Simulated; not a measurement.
**LiNbO2: a test of stability by relaxation**

Aim: for LiNbO2, disturb the structure and relax it again.

Program: an electronic-structure code. Level of theory: DFT r2SCAN, scalar-relativistic, plane waves, PAW. These are calculated values, not measurements.

3 further runs of the same task are left out: 3 set aside as unsound or not needed.

**1. The system as given**

It takes space group P6_3/mmc (No. 194, hexagonal). The conventional cell has a = 2.903 Å, b = 2.903 Å, c = 10.435 Å, α = 90.00°, β = 90.00°, γ = 120.00°. Li (site symmetry -3m) is surrounded by 6 O at 2.11 Å. Around Nb (site symmetry -6m2) lie 6 O at 2.14 Å. O (site symmetry 3m) is surrounded by 3 Li at 2.11 Å and 3 Nb at 2.14 Å.

Coordinates:

```
Li Nb O
1.0
    -2.90335    0.00000    0.00000
     0.00000    5.02875    0.00000
     1.45168   -2.51438  -10.43531
Li Nb O
4 4 8
Direct
  0.50000 0.50000 0.00000
  0.00000 0.00000 0.00000
  0.25000 0.25000 0.50000
  0.75000 0.75000 0.50000
  0.62500 0.95833 0.25000
  0.12500 0.45833 0.25000
  0.37500 0.04167 0.75000
  0.87500 0.54167 0.75000
  0.93841 0.27175 0.87682
  0.43841 0.77175 0.87682
  0.18841 0.85508 0.37682
  0.68841 0.35508 0.37682
  0.81159 0.14492 0.62318
  0.31159 0.64492 0.62318
  0.06159 0.72825 0.12318
  0.56159 0.22825 0.12318
```

It is built from the cell relaxed beforehand with the same method (9.52 Å³/atom).

**2. Zero of the scan**

input.yaml

```yaml
crystal:
  lattice:
    - [-2.903350648, 0.0, 0.0]
    - [0.0, 5.0287508345, 0.0]
    - [1.451675324, -2.5143754173, -10.4353057104]
  atoms:
    - { symbol: Li, position: [0.5, 0.5, 1.0] }
    - { symbol: Li, position: [0.0, 0.0, 1.0] }
    - { symbol: Li, position: [0.25, 0.25, 0.5] }
    - { symbol: Li, position: [0.75, 0.75, 0.5] }
    - { symbol: Nb, position: [0.625, 0.9583333333, 0.25] }
    - { symbol: Nb, position: [0.125, 0.4583333333, 0.25] }
    - { symbol: Nb, position: [0.375, 0.0416666667, 0.75] }
    - { symbol: Nb, position: [0.875, 0.5416666667, 0.75] }
    - { symbol: O, position: [0.9384116857, 0.2717450191, 0.8768233715] }
    - { symbol: O, position: [0.4384116857, 0.7717450191, 0.8768233715] }
    - { symbol: O, position: [0.1884116857, 0.8550783524, 0.3768233715] }
    - { symbol: O, position: [0.6884116857, 0.3550783524, 0.3768233715] }
    - { symbol: O, position: [0.8115883143, 0.1449216476, 0.6231766285] }
    - { symbol: O, position: [0.3115883143, 0.6449216476, 0.6231766285] }
    - { symbol: O, position: [0.0615883143, 0.7282549809, 0.1231766285] }
    - { symbol: O, position: [0.5615883143, 0.2282549809, 0.1231766285] }
basis:
  ecutwfc: 500
kpoints:
  mp_grid: { grid: [8, 8, 8] }
hamiltonian:
  xc: r2scan
scf:
  occupations: { method: gaussian, width: 0.05 }
output:
  forces: true
  stress: true
  eigenvalues: true
```

Command:

```console
> dft run input.yaml --threads 2 --pin off --max-ram 5120MiB --backend cpu --events-out ev --progress --plain --runs-dir out
```

The program printed:

```text
Warning: RAYON_NUM_THREADS=2 ignored (pool sized by the plan → 2); use --threads N
Engine: dft, x86_64-unknown-linux-gnu
Pseudopotentials: kind: paw
Pseudopotential: Li, paw, valence charge 3, recommended cutoff 500 eV (meta_gga), Li.paw
Pseudopotential: Nb, paw, valence charge 13, recommended cutoff 500 eV (meta_gga), Nb.paw
Pseudopotential: O, paw, valence charge 6, recommended cutoff 500 eV (meta_gga), O.paw
Functional definition: r2SCAN
  parameter k0 = 0.174
  parameter k1 = 0.065
  parameter a1 = 4.9479
  exchange = r2scan_x(k0 = k0, k1 = k1, a1 = a1)
  correlation = r2scan_c
Crystal: 16 atoms, lattice volume = 152.358 Å³
Basis set: ecut = 500 eV, 3855 PW (Γ), exchange–correlation on 96×160×320 points (64 copies of the dense FFT grid, shifted against one another)
Bands: 72, of which v1, the nominal top of the filled ones, is band 56 counted from 1 (55 counted from 0)
Symmetry: 16 space group operations
Space group: P63/mmc (ITA 194), of the structure as read, at distance tolerance 5.3e-5 Å
k-points: 95 of 512
Non-local potential: Li, projectors of the file, l = 0: 3, l = 1: 2, l = 2: 1
Non-local potential: Nb, projectors of the file, l = 0: 3, l = 1: 2, l = 2: 2, l = 3: 1
Non-local potential: O, projectors of the file, l = 0: 2, l = 1: 2, l = 2: 1
PAW form: soft (Blöchl's): semilocal exchange-correlation on the pseudo side does not see the compensation charge
PAW frozen core: Nb, regenerated for the run's functional (the file was generated under x = pbe(κ = 0.804, μ = 0.2195149727645171), c = pbe(β = 0.06672455060314922))
PAW frozen core: O, regenerated for the run's functional (the file was generated under x = pbe(κ = 0.804, μ = 0.2195149727645171), c = pbe(β = 0.06672455060314922))
PAW one-centre angular grid: Li, 302 points (default); XC on 327 of its mesh's 2665 points in the sphere
PAW one-centre angular grid: Nb, 590 points (default); XC on 160 Gauss nodes
PAW one-centre angular grid: O, 302 points (default); XC on 160 Gauss nodes
Initial density: superposition of atomic densities (neutral atoms: chi_scale 0, normalization atom), corrected by the library's trained network
Initial wavefunctions: pseudopotential atomic-orbital guess
Functional: x = r2scan, c = r2scan; τ floored in thin density (d = 2e-4 eV/Å³)
SCF iter   1: F=—  HF=-23644.248781 eV  |F-HF|=—  |Δ(HF+E_count)|=         —  Δρ=1.49e-2  dr2=2.93e-1  dr2_τ=6.92e-1  ethr=1.77e-3  ⟨swp⟩=6.0  Hψ=25282  notcnv=0  defer=13
preconditioner: auto → Resta (q_TF=auto, 2.592 Å⁻¹)  ε∞=5.2  [insulator: Δε(μ)=1.842 eV  Ē_g=12.393 eV  σ=0.050 eV  W_gap=1.00  n_scr=50 (ndim 8)  ℏωp=25.5 eV  f_vac=0.000  D(μ)=0.00/eV (n_scr^D=0)  ε∞_Penn≈5.2]
SCF iter   2: F=—  HF=-23644.627408 eV  |F-HF|=—  |Δ(HF+E_count)|=   3.79e-1  Δρ=7.74e-3  dr2=3.43e-2  dr2_τ=1.04e-2  ethr=2.62e-4  ⟨swp⟩=2.6  Hψ=12063  notcnv=0  defer=990
SCF iter   3: F=—  HF=-23644.637293 eV  |F-HF|=—  |Δ(HF+E_count)|=   9.88e-3  Δρ=2.84e-3  dr2=5.41e-3  dr2_τ=6.75e-4  ethr=3.06e-5  ⟨swp⟩=3.0  Hψ=10994  notcnv=0  defer=420
automatic band count: iteration 3 solves 66 bands in place of 72: the levels show a gap, and the empty bands left out lie too high to hold charge; the band table lists the bands solved (type scf.n_extra_bands for more)
SCF iter   4: F=—  HF=-23644.639733 eV  |F-HF|=—  |Δ(HF+E_count)|=   2.44e-3  Δρ=4.72e-4  dr2=2.10e-4  dr2_τ=3.01e-5  ethr=4.83e-6  ⟨swp⟩=2.1  Hψ=8534  notcnv=0  defer=420
SCF iter   5: F=—  HF=-23644.639858 eV  |F-HF|=—  |Δ(HF+E_count)|=   1.24e-4  Δρ=1.30e-4  dr2=2.46e-5  dr2_τ=1.64e-6  ethr=1.87e-7  ⟨swp⟩=2.2  Hψ=9602  notcnv=0  defer=420
SCF iter   6: F=—  HF=-23644.639946 eV  |F-HF|=—  |Δ(HF+E_count)|=   8.82e-5  Δρ=4.43e-5  dr2=3.27e-6  dr2_τ=2.23e-7  ethr=2.19e-8  ⟨swp⟩=2.0  Hψ=9333  notcnv=0  defer=420
SCF iter   7: F=—  HF=-23644.639946 eV  |F-HF|=—  |Δ(HF+E_count)|=   2.87e-7  Δρ=1.45e-5  dr2=3.39e-7  dr2_τ=6.98e-9  ethr=2.92e-9  ⟨swp⟩=2.1  Hψ=7855  notcnv=0  defer=420
SCF iter   8: F=-23644.639946 eV  HF=-23644.639946 eV  |F-HF|=1.72e-9  |Δ(HF+E_count)|=   2.44e-8  Δρ=1.86e-6  dr2=4.91e-9  dr2_τ=1.75e-10  ethr=8.93e-11  ⟨swp⟩=9.5  Hψ=24168  notcnv=0
SCF 1 converged in 8 iterations: F = -23644.639946 eV  dr2 = 4.91e-9
SCF converged after 8 iterations
Free energy (F): -23644.639946 eV
Harris-Foulkes:  -23644.639946 eV  (|F-HF|=1.72e-9)
Internal energy: -23644.639946 eV  (E = F + TS)
E sigma→0 (E₀):  -23644.639946 eV
Fermi energy:    14.292751 eV
--- Per-component energies (eV) ---
  E_band       = -751.545744
  E_kinetic    = 3093.363271
  E_local      = -6470.402817  (includes V_loc(G=0)·N_el)
  E_nonlocal   = 715.552587
  E_hartree    = 2223.746254
  E_xc         = -1319.421417
  E_vxc        = -1866.217106  (∫ρ·V_xc dr)
  E_paw        = -13725.573040  (= ΣΔE_a)
  E_vpaw       = -788.019890  (= ΣTr[D̂ρ^β])
  E_aug_tail   = 0.007629  (compensation charges beyond the density's cutoff)
  E_vtau       = 116.676382  (kinetic-family band-sum trace: ∫τ·v_τ [+ j·A + Jᵃ·Aᵃ] dr)
  E_ewald      = -8160.887163
  E_core_change = -1.025250  (= ΣΔE_core)
  E_smearing   = -0.000000  (= −TS)
  E_closure    = -0.000000  (closes the sum)
  Σ components = -23644.639946   (vs F -23644.639946, Δ=0.00e0)
--- Forces (eV/Å), atoms counted from 1 ---
  atom   1  Li     0.00000000    -0.00000000    -0.00000000
  atom   2  Li     0.00000000    -0.00000000    -0.00000000
  atom   3  Li     0.00000000     0.00000000     0.00000000
  atom   4  Li     0.00000000     0.00000000     0.00000000
  atom   5  Nb     0.00000000     0.00032688    -0.00000000
  atom   6  Nb     0.00000000     0.00032688    -0.00000000
  atom   7  Nb    -0.00000000    -0.00032688     0.00000000
  atom   8  Nb     0.00000000    -0.00032688     0.00000000
  atom   9  O      0.00000000     0.00019512     0.00122691
  atom  10  O      0.00000000     0.00019512     0.00122691
  atom  11  O     -0.00000000    -0.00019512     0.00122691
  atom  12  O      0.00000000    -0.00019512     0.00122691
  atom  13  O      0.00000000     0.00019512    -0.00122691
  atom  14  O     -0.00000000     0.00019512    -0.00122691
  atom  15  O      0.00000000    -0.00019512    -0.00122691
  atom  16  O     -0.00000000    -0.00019512    -0.00122691
  max |Σ_I F_I| component: 6.94e-18 eV/Å
--- Stress (GPa, compression-positive) ---
       -0.027020       0.000000       0.000000
        0.000000      -0.018891       0.000000
        0.000000       0.000000      -0.005031
  P = ⅓ Tr σ = -0.0170 GPa (-0.170 kbar)
--- Band table (eV; the first three rows and the last of 95) ---
  k-point 0: bands = ["-44.2497", "-44.2496", "-44.0438", "-44.0438", "-33.8495", "-33.8492", "-33.8237", "-33.8237", "-20.3941", "-20.3941", "-19.9084", "-19.9070", "-19.4911", "-19.4911", "-19.2452", "-19.2452", "-18.9453", "-18.9453", "-18.9453", "-18.9452", "-8.2425", "-8.0527", "-7.3419", "-7.3419", "-7.0330", "-7.0037", "-7.0037", "-6.7957", "5.1247", "5.6040", "5.6040", "6.0797", "6.1437", "6.1437", "7.0834", "7.0834", "7.4886", "7.4886", "7.9236", "8.0625", "8.0625", "8.1079", "8.1079", "8.6424", "8.6424", "8.7680", "8.7680", "8.8555", "8.8555", "8.9632", "8.9632", "9.5324", "12.2539", "12.2539", "12.9304", "13.3715", "15.2152", "15.2152", "15.3016", "15.3017", "16.7387", "16.7388", "16.7735", "16.7735", "16.8279", "16.8279"]
  k-point 1: bands = ["-44.2497", "-44.2496", "-44.0438", "-44.0438", "-33.8495", "-33.8492", "-33.8237", "-33.8237", "-20.3942", "-20.3940", "-19.9083", "-19.9070", "-19.4914", "-19.4908", "-19.2452", "-19.2452", "-18.9453", "-18.9453", "-18.9453", "-18.9452", "-8.2364", "-8.0614", "-7.3609", "-7.3201", "-7.0287", "-7.0225", "-6.9816", "-6.8036", "5.1501", "5.5511", "5.6603", "6.0205", "6.1027", "6.1954", "6.9434", "7.2171", "7.4473", "7.5331", "8.0031", "8.0640", "8.0640", "8.1060", "8.1060", "8.6333", "8.6425", "8.7715", "8.7715", "8.8524", "8.8524", "8.9025", "9.0207", "9.4754", "12.2014", "12.3079", "12.9544", "13.3599", "15.2185", "15.2185", "15.2984", "15.2984", "16.6474", "16.7421", "16.7421", "16.8244", "16.8245", "16.9063"]
  k-point 2: bands = ["-44.2497", "-44.2496", "-44.0438", "-44.0438", "-33.8495", "-33.8492", "-33.8237", "-33.8237", "-20.3943", "-20.3939", "-19.9082", "-19.9072", "-19.4916", "-19.4906", "-19.2452", "-19.2452", "-18.9453", "-18.9453", "-18.9453", "-18.9452", "-8.2186", "-8.0854", "-7.3754", "-7.2981", "-7.0534", "-6.9934", "-6.9644", "-6.8266", "5.2252", "5.5086", "5.7112", "5.8721", "6.0731", "6.2565", "6.8097", "7.3308", "7.4144", "7.5741", "8.0685", "8.0685", "8.1006", "8.1006", "8.2107", "8.6195", "8.6337", "8.7814", "8.7814", "8.8433", "8.8433", "8.8479", "9.0675", "9.3147", "12.1581", "12.3545", "13.0185", "13.3252", "15.2279", "15.2279", "15.2890", "15.2890", "16.5470", "16.7516", "16.7516", "16.8146", "16.8147", "16.9452"]
  k-point 94: bands = ["-44.0438", "-44.0438", "-44.0438", "-44.0438", "-33.8237", "-33.8237", "-33.8237", "-33.8237", "-20.3943", "-20.3943", "-20.3939", "-20.3939", "-19.4916", "-19.4916", "-19.4906", "-19.4906", "-19.2452", "-19.2452", "-19.2452", "-19.2452", "-7.3754", "-7.3754", "-7.2981", "-7.2981", "-7.0534", "-7.0534", "-6.9644", "-6.9644", "5.5086", "5.5086", "5.7112", "5.7112", "6.0731", "6.0731", "6.2565", "6.2565", "6.8097", "6.8097", "7.3308", "7.3308", "7.4144", "7.4144", "7.5741", "7.5741", "8.6195", "8.6195", "8.6337", "8.6337", "8.8479", "8.8479", "9.0675", "9.0675", "12.1581", "12.1581", "12.3545", "12.3545", "16.5470", "16.5470", "17.0120", "17.0120", "17.1014", "17.1014", "17.1733", "17.1733", "17.8231", "17.8231"]
```

Run time: 18 s. Hardware: 2 threads of AMD EPYC 9R45 (Zen 5), shared host; peak memory 1.4 GiB.

The cell is repeated 2 times, 16 atoms in all. Reference values: F = -23644.6399 eV; pressure -0.02 GPa; largest force 0.001 eV/Å; gap on the mesh 1.84 eV.

**3. Breaking the symmetry**

All atoms moved at random, sigma 0.15 Å a component, cell strained at random, sigma 0.03. Displacements in the unstrained cell, with the mean shift removed:

| atom | ux (Å) | uy (Å) | uz (Å) |
| --- | --- | --- | --- |
| Li1 | -0.141 | -0.141 | -0.174 |
| Li2 | 0.105 | 0.090 | -0.208 |
| Li3 | 0.288 | 0.053 | 0.364 |
| Li4 | -0.056 | 0.170 | 0.153 |
| Nb5 | -0.203 | -0.172 | 0.184 |
| Nb6 | 0.013 | 0.065 | -0.075 |
| Nb7 | 0.058 | -0.125 | 0.030 |
| Nb8 | -0.053 | -0.015 | 0.133 |
| O9 | -0.089 | -0.085 | -0.230 |
| O10 | 0.072 | -0.040 | 0.130 |
| O11 | 0.165 | -0.320 | -0.042 |
| O12 | 0.099 | 0.316 | 0.169 |
| O13 | 0.083 | -0.060 | -0.118 |
| O14 | 0.003 | 0.254 | -0.205 |
| O15 | -0.390 | 0.078 | 0.078 |
| O16 | 0.045 | -0.068 | -0.190 |

Strain (xx, yy, zz, yz, xz, xy; engineering shear): (0.0173, -0.0757, -0.0148, -0.0126, -0.0281, -0.0190).

**4. The disturbed cell, one point**

input.yaml

```yaml
crystal:
  lattice:
    - [-2.9534663965, 0.0275355702, 0.040830059]
    - [-0.0476930066, 4.6478940228, -0.0316694275]
    - [1.6473322642, -2.2719966553, -10.2856194136]
  atoms:
    - { symbol: Li, position: [0.556754845, 0.4803928475, 1.0166931229] }
    - { symbol: Li, position: [-0.0262397838, 0.0278124483, 1.0199040946] }
    - { symbol: Li, position: [0.1332737065, 0.2431059702, 0.4651297626] }
    - { symbol: Li, position: [0.7620077543, 0.7765392192, 0.4853059703] }
    - { symbol: Nb, position: [0.6859385046, 0.9152100231, 0.2323282445] }
    - { symbol: Nb, position: [0.1239514269, 0.4748814521, 0.2571674672] }
    - { symbol: Nb, position: [0.3535933331, 0.0152771929, 0.7470839407] }
    - { symbol: Nb, position: [0.887046324, 0.5322164799, 0.737257787] }
    - { symbol: O, position: [0.980072609, 0.2659608822, 0.8988704267] }
    - { symbol: O, position: [0.4073612474, 0.7576341461, 0.8643948151] }
    - { symbol: O, position: [0.1335900873, 0.7935387215, 0.3808593135] }
    - { symbol: O, position: [0.6461842976, 0.4098142375, 0.3606572126] }
    - { symbol: O, position: [0.7886717882, 0.1385722231, 0.6345135954] }
    - { symbol: O, position: [0.3204125079, 0.7052043217, 0.6428105924] }
    - { symbol: O, position: [0.1922586016, 0.7399268764, 0.1156824552] }
    - { symbol: O, position: [0.5551227502, 0.2239129581, 0.1413411992] }
basis:
  ecutwfc: 500
kpoints:
  mp_grid: { grid: [8, 8, 8] }
hamiltonian:
  xc: r2scan
scf:
  occupations: { method: gaussian, width: 0.05 }
output:
  forces: true
  stress: true
  eigenvalues: true
```

Command:

```console
> dft run input.yaml --threads 2 --pin off --max-ram 5120MiB --backend cpu --events-out ev --progress --plain --runs-dir out
```

The program printed (excerpt; [...] marks lines left out):

```text
Warning: RAYON_NUM_THREADS=2 ignored (pool sized by the plan → 2); use --threads N
[...]
[... 5 set-up lines as earlier in the session ...]
[...]
Crystal: 16 atoms, lattice volume = 141.084 Å³
Basis set: ecut = 500 eV, 3595 PW (Γ), exchange–correlation on 96×144×320 points (64 copies of the dense FFT grid, shifted against one another)
Bands: 72, of which v1, the nominal top of the filled ones, is band 56 counted from 1 (55 counted from 0)
Symmetry: 1 space group operations
Space group: P1 (ITA 1), of the structure as read, at distance tolerance 5.2e-5 Å
k-points: 260 of 512 (time reversal used)
[...]
SCF converged after 13 iterations
Free energy (F): -23630.797956 eV
[...]
E sigma→0 (E₀):  -23630.795696 eV
Entropy (-TS):   -0.004520 eV (-0.283 meV/atom)
Fermi energy:    15.259213 eV
[...]
--- Forces (eV/Å), atoms counted from 1 ---
  atom   1  Li     0.17523712    -0.13922889     1.80602152
  atom   2  Li    -0.30286749     0.04388119     1.26273927
  atom   3  Li    -0.39528834    -0.25859152    -0.99061597
  atom   4  Li     1.08440011    -0.33400491    -1.32570413
  atom   5  Nb     0.18410869     5.67269538    -7.56706519
  atom   6  Nb     0.82368813    -7.20987101    10.75216937
  atom   7  Nb    -1.16630968    14.44602463   -13.23784098
  atom   8  Nb     2.15848936    -0.63085378    -7.33538106
[...]
--- Stress (GPa, compression-positive) ---
       37.878147       3.985395      12.470430
        3.985391      85.187608     -14.218601
       12.470415     -14.218594      57.622274
  P = ⅓ Tr σ = 60.2293 GPa (602.293 kbar)
--- Band table (eV; the first three rows and the last of 260) ---
[...]
```

Wall time 88 s (2 threads of AMD EPYC 9R45 (Zen 5), shared host); peak memory 2.4 GiB.

[end of part 1 of 2]
